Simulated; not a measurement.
# Ionising neptunium step by step, Np⁷²⁺ to Np⁹²⁺

Wanted: the ionisation ladder of neptunium and its errors against NIST. Each value is a difference of total energies (Δ-SCF).

Method: scalar-relativistic Kohn-Sham, exchange-only LDA, spin-polarised, spherical densities, point nucleus; open shells are filled with parallel spins first. Code: a radial shooting solver on a logarithmic mesh, Libxc functionals.

**1. The atom as given**

```
element             : neptunium (Z = 93)
charges             : 72 to 92
first configuration : [Ar] 3d3
last configuration  : 1s1
```

Outer shells as boxes (Hund's rule):

Np⁷²⁺
```
[Ar] core
3d [↑ ][↑ ][↑ ][  ][  ]
```

Np⁹²⁺
```
1s [↑ ]
```

In the logs a row gives level, spin channel, occupation and eigenvalue; Etot, Ekin, Encl (electron-nucleus), Eh (Hartree) and Exc are energies, all in hartree; err is the last residual, it the number of iterations.

**2. Np⁷²⁺, [Ar] 3d3**

Settings of this run:

```text
Z 93
configuration [Ar] 3d3
relativity scalar-relativistic
functional lda,
spin polarised
nucleus point
c 137.035999084
```

Log:

```text
1s      1   1.0000       -4592.47839045
2s      1   1.0000       -1031.34813582
2p      1   3.0000        -889.86136115
3s      1   1.0000        -395.64454890
3p      1   3.0000        -355.37091794
3d      1   3.0000        -326.25748516
1s      2   1.0000       -4592.45423306
2s      2   1.0000       -1030.58667643
2p      2   3.0000        -889.19612558
3s      2   1.0000        -394.68966939
3p      2   3.0000        -354.44547612
3d      2   0.0000        -325.11625873
Etot -22835.121054825657
Ekin 27949.68801034432
Encl -52973.08145266467
Eh 2434.6517608162803
Exc -246.37937332158776
err 3.5206350435400292e-09
it 13
```

3d up is the highest filled level (-8877.9 eV).

From the orbitals of this run (lengths in bohr):

```csv
level,occupation,energy (eV),<r>,outermost maximum (interpolated),90 % within,nodes
2p up,3,-24214,0.05232,0.0406,0.0855,0
2p down,3,-24196,0.05228,0.0406,0.0854,0
3s up,1,-10766.0,0.1390,0.131,0.203,2
3s down,1,-10740.1,0.1391,0.131,0.203,2
3p up,3,-9670.1,0.1413,0.133,0.210,1
3p down,3,-9645.0,0.1414,0.133,0.210,1
3d up,3,-8877.9,0.1265,0.107,0.193,0
3d down,0,-8846.9,0.1267,0.107,0.193,0
```

The radial density on a logarithmic grid:

```csv
r (bohr),4πr²ρ (e/bohr)
0.000597,11.89
0.000829,18.41
0.00114,27.74
0.00157,40.87
0.00217,58.38
0.00301,80.49
0.00414,103.8
0.00570,123.9
0.00785,133.9
0.0109,129.6
0.0150,118.5
0.0207,120.6
0.0285,148.0
0.0395,171.0
0.0544,141.7
0.0749,92.74
0.103,93.59
0.142,90.93
0.197,36.91
0.272,4.646
0.374,0.1255
```

**3. Np⁷³⁺, [Ar] 3d2**

Settings of this run:

```text
Z 93
configuration [Ar] 3d2
relativity scalar-relativistic
functional lda,
spin polarised
nucleus point
c 137.035999084
```

Log:

```text
1s      1   1.0000       -4601.27962712
2s      1   1.0000       -1039.75133933
2p      1   3.0000        -898.32323939
3s      1   1.0000        -401.94881543
3p      1   3.0000        -361.61979520
3d      1   2.0000        -332.91242730
1s      2   1.0000       -4601.26321065
2s      2   1.0000       -1039.22052648
2p      2   3.0000        -897.86004355
3s      2   1.0000        -401.27927996
3p      2   3.0000        -360.97039239
3d      2   0.0000        -332.10896285
Etot -22505.72196744123
Ekin 27614.13770986291
Encl -52159.84834344746
Eh 2278.2565205160436
Exc -238.2678543727189
err 2.3371412473182036e-09
it 13
```

Removing an electron from Np⁷²⁺ costs 8963.4 eV. The top filled level is 3d up, -9059.0 eV.

**4. Np⁷⁴⁺, [Ar] 3d1**

Settings of this run:

```text
Z 93
configuration [Ar] 3d1
relativity scalar-relativistic
functional lda,
spin polarised
nucleus point
c 137.035999084
```

Log:

```text
1s      1   1.0000       -4610.16929562
2s      1   1.0000       -1048.21349208
2p      1   3.0000        -906.84859570
3s      1   1.0000        -408.26850594
3p      1   3.0000        -367.88732796
3d      1   1.0000        -339.58821649
1s      2   1.0000       -4610.16092666
2s      2   1.0000       -1047.93474356
2p      2   3.0000        -906.60566776
3s      2   1.0000        -407.91427686
3p      2   3.0000        -367.54347385
3d      2   0.0000        -339.16129786
Etot -22169.656414368437
Ekin 27271.65440003198
Encl -51338.44585872205
Eh 2127.5601200649025
Exc -230.42507574327257
err 1.451298299406631e-09
it 13
```

Ionisation energy of Np⁷³⁺: 9144.8 eV. Highest occupied level: 3d up at -9240.7 eV.

**5. Np⁷⁵⁺, [Ar]**

Settings of this run:

```text
Z 93
configuration [Ar] 4s0 3d0
relativity scalar-relativistic
functional lda,
spin polarised
nucleus point
c 137.035999084
```

Log:

```text
1s      1   1.0000       -4619.14691699
2s      1   1.0000       -1056.72871157
2p      1   3.0000        -915.43241403
3s      1   1.0000        -414.59437271
3p      1   3.0000        -374.16449205
4s      1   0.0000        -216.94406895
3d      1   0.0000        -346.27297927
1s      2   1.0000       -4619.14691699
2s      2   1.0000       -1056.72871157
2p      2   3.0000        -915.43241403
3s      2   1.0000        -414.59437271
3p      2   3.0000        -374.16449205
4s      2   0.0000        -216.94406895
3d      2   0.0000        -346.27297927
Etot -21826.90920773799
Ekin 26922.218333813835
Encl -50508.91676813039
Eh 1982.6870399719119
Exc -222.89781339335053
err 8.506919255527469e-10
it 13
```

Ionisation energy of Np⁷⁴⁺: 9326.6 eV. Highest occupied level: 3p at -10181.5 eV.

**6. Np⁷⁶⁺, [Ne] 3s2 3p5**

Settings of this run:

```text
Z 93
configuration [Ne] 3s2 3p5 4s0 3d0
relativity scalar-relativistic
functional lda,
spin polarised
nucleus point
c 137.035999084
```

Log:

```text
1s      1   1.0000       -4628.76096650
2s      1   1.0000       -1064.92865007
2p      1   3.0000        -923.75515129
3s      1   1.0000        -421.01426882
3p      1   3.0000        -380.54886290
4s      1   0.0000        -221.13012357
3d      1   0.0000        -352.92573377
1s      2   1.0000       -4628.56052401
2s      2   1.0000       -1064.76619651
2p      2   3.0000        -923.55266829
3s      2   1.0000        -420.56314580
3p      2   2.0000        -380.09951968
4s      2   0.0000        -220.93992349
3d      2   0.0000        -352.52757933
Etot -21450.048257487193
Ekin 26519.811980559083
Encl -49603.80326957881
Eh 1849.5566129187205
Exc -215.61358138618317
err 1.8282821395803386e-09
it 13
```

Ionisation energy of Np⁷⁵⁺: 10254.9 eV. 3p down is the highest filled level (-10343.0 eV).

**7. Np⁷⁷⁺, [Ne] 3s2 3p4**

Settings of this run:

```text
Z 93
configuration [Ne] 3s2 3p4 4s0 3d0
relativity scalar-relativistic
functional lda,
spin polarised
nucleus point
c 137.035999084
```

Log:

```text
1s      1   1.0000       -4638.45043142
2s      1   1.0000       -1073.18236343
2p      1   3.0000        -932.13379400
3s      1   1.0000        -427.46876401
3p      1   3.0000        -386.97024741
4s      1   0.0000        -225.34436707
3d      1   0.0000        -359.61920121
1s      2   1.0000       -4638.04240583
2s      2   1.0000       -1072.84502264
2p      2   3.0000        -931.71506927
3s      2   1.0000        -426.46696923
3p      2   1.0000        -385.97338996
4s      2   0.0000        -224.91586505
3d      2   0.0000        -358.74041893
Etot -21067.265439912677
Ekin 26110.98141198204
Encl -48691.450188350194
Eh 1721.9664740328462
Exc -208.76313757736926
err 2.432525389452265e-09
it 13
```

Removing an electron from Np⁷⁶⁺ costs 10416.1 eV. Highest occupied level: 3p down at -10502.9 eV.

**8. Np⁷⁸⁺, [Ne] 3s2 3p3**

Settings of this run:

```text
Z 93
configuration [Ne] 3s2 3p3 4s0 3d0
relativity scalar-relativistic
functional lda,
spin polarised
nucleus point
c 137.035999084
```

Log:

```text
1s      1   1.0000       -4648.21404555
2s      1   1.0000       -1081.48917666
2p      1   3.0000        -940.56763028
3s      1   1.0000        -433.95765704
3p      1   3.0000        -393.42845919
4s      1   0.0000        -229.58668844
3d      1   0.0000        -366.35320299
1s      2   1.0000       -4647.59091319
2s      2   1.0000       -1080.95924177
2p      2   3.0000        -939.91378569
3s      2   1.0000        -432.21466545
3p      2   0.0000        -391.69628437
4s      2   0.0000        -228.81864907
3d      2   0.0000        -364.84035377
Etot -20678.657776384665
Ekin 25695.84287913133
Encl -47772.01307926087
Eh 1599.9974651705102
Exc -202.4850414256376
err 2.0589991673167124e-09
it 13
```

Ionisation energy of Np⁷⁷⁺: 10574.6 eV. 3p up is the highest filled level (-10705.7 eV).

**9. Np⁷⁹⁺, [Ne] 3s2 3p2**

Settings of this run:

```text
Z 93
configuration [Ne] 3s2 3p2
relativity scalar-relativistic
functional lda,
spin polarised
nucleus point
c 137.035999084
```

Log:

```text
1s      1   1.0000       -4657.86678439
2s      1   1.0000       -1089.69568060
2p      1   3.0000        -948.86309002
3s      1   1.0000        -440.03117933
3p      1   2.0000        -399.47492094
1s      2   1.0000       -4657.44388350
2s      2   1.0000       -1089.32783103
2p      2   3.0000        -948.41137096
3s      2   1.0000        -438.73862099
3p      2   0.0000        -398.19148298
Etot -20282.43608622603
Ekin 25272.386365089144
Encl -46843.38019920001
Eh 1483.5594486144873
Exc -195.0017007296505
err 1.6828397875131183e-09
it 13
```

Removing an electron from Np⁷⁸⁺ costs 10781.7 eV. The top filled level is 3p up, -10870.3 eV.

**10. Np⁸⁰⁺, [Ne] 3s2 3p1**

Settings of this run:

```text
Z 93
configuration [Ne] 3s2 3p1 4s0 3d0
relativity scalar-relativistic
functional lda,
spin polarised
nucleus point
c 137.035999084
```

Log:

```text
1s      1   1.0000       -4667.58775687
2s      1   1.0000       -1097.94312421
2p      1   3.0000        -957.20035270
3s      1   1.0000        -446.03919410
3p      1   1.0000        -405.45976337
4s      1   0.0000        -237.72266372
3d      1   0.0000        -379.06923354
1s      2   1.0000       -4667.37243160
2s      2   1.0000       -1097.75010697
2p      2   3.0000        -956.96483315
3s      2   1.0000        -445.29721897
3p      2   0.0000        -404.72379971
4s      2   0.0000        -237.38275052
3d      2   0.0000        -378.43500110
Etot -19880.17932934542
Ekin 24842.37259472288
Encl -45907.481540293025
Eh 1372.8864556356798
Exc -187.95683941095507
err 1.1484911449348813e-09
it 13
```

E(Np⁸⁰⁺) − E(Np⁷⁹⁺) = 10946.0 eV. 3p up is the highest filled level (-11033.1 eV).

**11. Np⁸¹⁺, [Ne] 3s2**

Settings of this run:

```text
Z 93
configuration [Ne] 3s2
relativity scalar-relativistic
functional lda,
spin polarised
nucleus point
c 137.035999084
```

Log:

```text
1s      1   1.0000       -4677.37529105
2s      1   1.0000       -1106.22540400
2p      1   3.0000        -965.57346848
3s      1   1.0000        -451.89026760
1s      2   1.0000       -4677.37529105
2s      2   1.0000       -1106.22540400
2p      2   3.0000        -965.57346848
3s      2   1.0000        -451.89026760
Etot -19471.98503635068
Ekin 24405.918305409636
Encl -44964.4725254957
Eh 1268.0588585886585
Exc -181.48967485327546
err 4.143495795651151e-10
it 13
```

Ionisation energy of Np⁸⁰⁺: 11107.5 eV. 3s is the highest filled level (-12296.6 eV).

**12. Np⁸²⁺, [Ne] 3s1**

Settings of this run:

```text
Z 93
configuration [Ne] 3s1
relativity scalar-relativistic
functional lda,
spin polarised
nucleus point
c 137.035999084
```

Log:

```text
1s      1   1.0000       -4687.39745024
2s      1   1.0000       -1114.74326576
2p      1   3.0000        -974.15382422
3s      1   1.0000        -458.54715004
1s      2   1.0000       -4687.11375054
2s      2   1.0000       -1114.47258088
2p      2   3.0000        -973.89871849
3s      2   0.0000        -456.88111835
Etot -19017.566124956633
Ekin 23866.86860659451
Encl -43878.37782165957
Eh 1169.7299042304533
Exc -175.78681412203008
err 1.0233602857751096e-09
it 13
```

Removing an electron from Np⁸¹⁺ costs 12365.4 eV. 3s up is the highest filled level (-12477.7 eV).

**13. Np⁸³⁺, [Ne]**

Settings of this run:

```text
Z 93
configuration [Ne] 3s0 3p0
relativity scalar-relativistic
functional lda,
spin polarised
nucleus point
c 137.035999084
```

Log:

```text
1s      1   1.0000       -4697.20173657
2s      1   1.0000       -1123.03598453
2p      1   3.0000        -982.52590649
3s      1   0.0000        -463.56811505
3p      1   0.0000        -422.92675037
1s      2   1.0000       -4697.20173657
2s      2   1.0000       -1123.03598453
2p      2   3.0000        -982.52590649
3s      2   0.0000        -463.56811505
3p      2   0.0000        -422.92675037
Etot -18556.450410275294
Ekin 23319.77846332502
Encl -42783.69273583194
Eh 1077.497362763198
Exc -170.03350053157646
err 7.441896919921444e-11
it 13
```

Removing an electron from Np⁸²⁺ costs 12547.6 eV. Highest occupied level: 2p at -26736 eV.

**14. Np⁸⁴⁺, [He] 2s2 2p5**

Settings of this run:

```text
Z 93
configuration [He] 2s2 2p5 3s0 3p0
relativity scalar-relativistic
functional lda,
spin polarised
nucleus point
c 137.035999084
```

Log:

```text
1s      1   1.0000       -4720.68252883
2s      1   1.0000       -1139.73757218
2p      1   3.0000        -999.93615231
3s      1   0.0000        -472.35966052
3p      1   0.0000        -431.77892161
1s      2   1.0000       -4719.84947457
2s      2   1.0000       -1138.53579935
2p      2   2.0000        -998.58405617
3s      2   0.0000        -471.99475208
3p      2   0.0000        -431.39218207
Etot -17566.455191532044
Ekin 22241.8585683063
Encl -40556.07493367389
Eh 902.1292842763957
Exc -154.36811044084823
err 2.0364074712490986e-10
it 13
```

Ionisation energy of Np⁸³⁺: 26939 eV. The top filled level is 2p down, -27173 eV.

**15. Np⁸⁵⁺, [He] 2s2 2p4**

Settings of this run:

```text
Z 93
configuration [He] 2s2 2p4
relativity scalar-relativistic
functional lda,
spin polarised
nucleus point
c 137.035999084
```

Log:

```text
1s      1   1.0000       -4744.35963666
2s      1   1.0000       -1156.54750964
2p      1   3.0000       -1017.47621159
1s      2   1.0000       -4742.57105215
2s      2   1.0000       -1153.85205677
2p      2   1.0000       -1014.44602756
Etot -16560.453177954798
Ekin 21145.668755923012
Encl -38309.00313711268
Eh 742.9317891841151
Exc -140.05058594924492
err 2.0476948768668298e-10
it 13
```

Ionisation energy of Np⁸⁴⁺: 27375 eV. 2p down is the highest filled level (-27604 eV).

**16. Np⁸⁶⁺, [He] 2s2 2p3**

Settings of this run:

```text
Z 93
configuration [He] 2s2 2p3
relativity scalar-relativistic
functional lda,
spin polarised
nucleus point
c 137.035999084
```

Log:

```text
1s      1   1.0000       -4768.22810180
2s      1   1.0000       -1173.46386100
2p      1   3.0000       -1035.14395562
1s      2   1.0000       -4765.28182947
2s      2   1.0000       -1168.70286950
2p      2   0.0000       -1029.80569319
Etot -15538.769628642822
Ekin 20031.59190096411
Encl -36042.99401168036
Eh 600.1754091430303
Exc -127.54292706960067
err 1.1538509294821036e-08
it 12
```

Ionisation energy of Np⁸⁵⁺: 27801 eV. 2p up is the highest filled level (-28168 eV).

**17. Np⁸⁷⁺, [He] 2s2 2p2**

Settings of this run:

```text
Z 93
configuration [He] 2s2 2p2
relativity scalar-relativistic
functional lda,
spin polarised
nucleus point
c 137.035999084
```

Log:

```text
1s      1   1.0000       -4791.49873713
2s      1   1.0000       -1189.29761660
2p      1   2.0000       -1051.59466029
1s      2   1.0000       -4789.38074383
2s      2   1.0000       -1185.73507666
2p      2   0.0000       -1047.60213044
Etot -14495.841439837277
Ekin 18893.042648417555
Encl -33751.357333450964
Eh 473.87329507729487
Exc -111.40004988116354
err 1.8317369927270224e-08
it 11
```

E(Np⁸⁷⁺) − E(Np⁸⁶⁺) = 28380 eV. Highest occupied level: 2p up at -28615 eV.

**18. Np⁸⁸⁺, [He] 2s2 2p1**

Settings of this run:

```text
Z 93
configuration [He] 2s2 2p1 3s0 3p0
relativity scalar-relativistic
functional lda,
spin polarised
nucleus point
c 137.035999084
```

Log:

```text
1s      1   1.0000       -4814.84029096
2s      1   1.0000       -1204.94554359
2p      1   1.0000       -1067.84496577
3s      1   0.0000        -507.39380878
3p      1   0.0000        -467.12522039
1s      2   1.0000       -4813.67679471
2s      2   1.0000       -1202.87592383
2p      2   0.0000       -1065.52898458
3s      2   0.0000        -506.74719220
3p      2   0.0000        -466.44499700
Etot -13436.51202245274
Ekin 17735.68893734514
Encl -31440.111306686267
Eh 364.5375820629117
Exc -96.62723517452659
err 1.2379711360813569e-08
it 11
```

Removing an electron from Np⁸⁷⁺ costs 28826 eV. The top filled level is 2p up, -29058 eV.

**19. Np⁸⁹⁺, [He] 2s2**

Settings of this run:

```text
Z 93
configuration [He] 2s2
relativity scalar-relativistic
functional lda,
spin polarised
nucleus point
c 137.035999084
```

Log:

```text
1s      1   1.0000       -4838.16502371
2s      1   1.0000       -1220.12350553
1s      2   1.0000       -4838.16502371
2s      2   1.0000       -1220.12350553
Etot -12361.112855357058
Ekin 16559.921762293372
Encl -29109.77489198796
Eh 272.4335582921182
Exc -83.69328395458861
err 1.2952185668325054e-08
it 8
```

Removing an electron from Np⁸⁸⁺ costs 29263 eV. The top filled level is 2s, -33201 eV.

**20. Np⁹⁰⁺, [He] 2s1**

Settings of this run:

```text
Z 93
configuration [He] 2s1
relativity scalar-relativistic
functional lda,
spin polarised
nucleus point
c 137.035999084
```

Log:

```text
1s      1   1.0000       -4861.91361124
2s      1   1.0000       -1236.92185665
1s      2   1.0000       -4860.34736595
2s      2   0.0000       -1231.04344481
Etot -11134.818349125293
Ekin 15012.298775007077
Encl -26273.968626113565
Eh 200.02752210982752
Exc -73.17602012863307
err 1.7868974335789107e-08
it 8
```

Removing an electron from Np⁸⁹⁺ costs 33369 eV. 2s up is the highest filled level (-33658 eV).

**21. Np⁹¹⁺, [He]**

Settings of this run:

```text
Z 93
configuration [He]
relativity scalar-relativistic
functional lda,
spin polarised
nucleus point
c 137.035999084
```

Log:

```text
1s      1   1.0000       -4884.23773199
1s      2   1.0000       -4884.23773199
Etot -9891.52838338119
Ekin 13442.351981582948
Encl -23415.22019828731
Eh 143.90946259267315
Exc -62.569629269503665
err 2.0898805803201298e-11
it 13
```

Ionisation energy of Np⁹⁰⁺: 33832 eV. The top filled level is 1s, -132907 eV.

**22. Np⁹²⁺, 1s1**

Settings of this run:

```text
Z 93
configuration 1s1
relativity scalar-relativistic
functional lda,
spin polarised
nucleus point
c 137.035999084
```

Log:

```text
1s      1   1.0000       -4956.15890942
Etot -4981.848412057669
Ekin 6782.32614074314
Encl -11768.894467350274
Eh 36.174296762071435
Exc -31.454382212605708
err 6.579380893404959e-12
it 13
```

Removing an electron from Np⁹¹⁺ costs 133599 eV. Highest occupied level: 1s up at -134864 eV.

**23. Results**

```csv
species,configuration,Δ-SCF (eV),−ε(HOMO) (eV),NIST (eV),error (%)
Np⁷²⁺,[Ar] 3d3,8963.4,8877.9,9070 (theory),-1.2
Np⁷³⁺,[Ar] 3d2,9144.8,9059.0,9270 (theory),-1.4
Np⁷⁴⁺,[Ar] 3d1,9326.6,9240.7,9450 (theory),-1.3
Np⁷⁵⁺,[Ar],10254.9,10181.5,9970 (theory),+2.9
Np⁷⁶⁺,[Ne] 3s2 3p5,10416.1,10343.0,10130 (theory),+2.8
Np⁷⁷⁺,[Ne] 3s2 3p4,10574.6,10502.9,10300 (theory),+2.7
Np⁷⁸⁺,[Ne] 3s2 3p3,10781.7,10705.7,10470 (theory),+3.0
Np⁷⁹⁺,[Ne] 3s2 3p2,10946.0,10870.3,11730 (theory),-6.7
Np⁸⁰⁺,[Ne] 3s2 3p1,11107.5,11033.1,11930 (theory),-6.9
Np⁸¹⁺,[Ne] 3s2,12365.4,12296.6,12320 (theory),+0.4
Np⁸²⁺,[Ne] 3s1,12547.6,12477.7,12500 (theory),+0.4
Np⁸³⁺,[Ne],26939,26736,25870 (theory),+4.1
Np⁸⁴⁺,[He] 2s2 2p5,27375,27173,26300 (theory),+4.1
Np⁸⁵⁺,[He] 2s2 2p4,27801,27604,26770 (theory),+3.9
Np⁸⁶⁺,[He] 2s2 2p3,28380,28168,27210 (theory),+4.3
Np⁸⁷⁺,[He] 2s2 2p2,28826,28615,31910 (theory),-9.7
Np⁸⁸⁺,[He] 2s2 2p1,29263,29058,32500 (theory),-10.0
Np⁸⁹⁺,[He] 2s2,33369,33201,33300 (theory),+0.2
Np⁹⁰⁺,[He] 2s1,33832,33658,33722 (theory),+0.3
Np⁹¹⁺,[He],133599,132907,132911 (theory),+0.5
Np⁹²⁺,1s1,135563,134864,135202 (theory),+0.3
```

In words: Reference values: NIST Atomic Spectra Database (exp. measured, semi-emp. semi-empirical, theory a theoretical value adopted there). The steepest step, after dividing by the final charge, comes at Np⁹¹⁺ in [He], where the value goes from 33832 to 133599 eV. There the highest level belongs to another shell. Minus the highest eigenvalue gives 99 to 99 % of the Δ-SCF value along the ladder. Open shells are spherical and high-spin; term and fine-structure splittings are not resolved. Spin-orbit splitting is averaged out at the scalar-relativistic level. Nuclear size, the Breit interaction and QED, all absent here, shift the 1s and 2s values of heavy ions.

Time and hardware: 21 timed runs behind this took 0.02 to 0.14 s of wall time each (median 0.1 s), on one thread (processor not recorded).
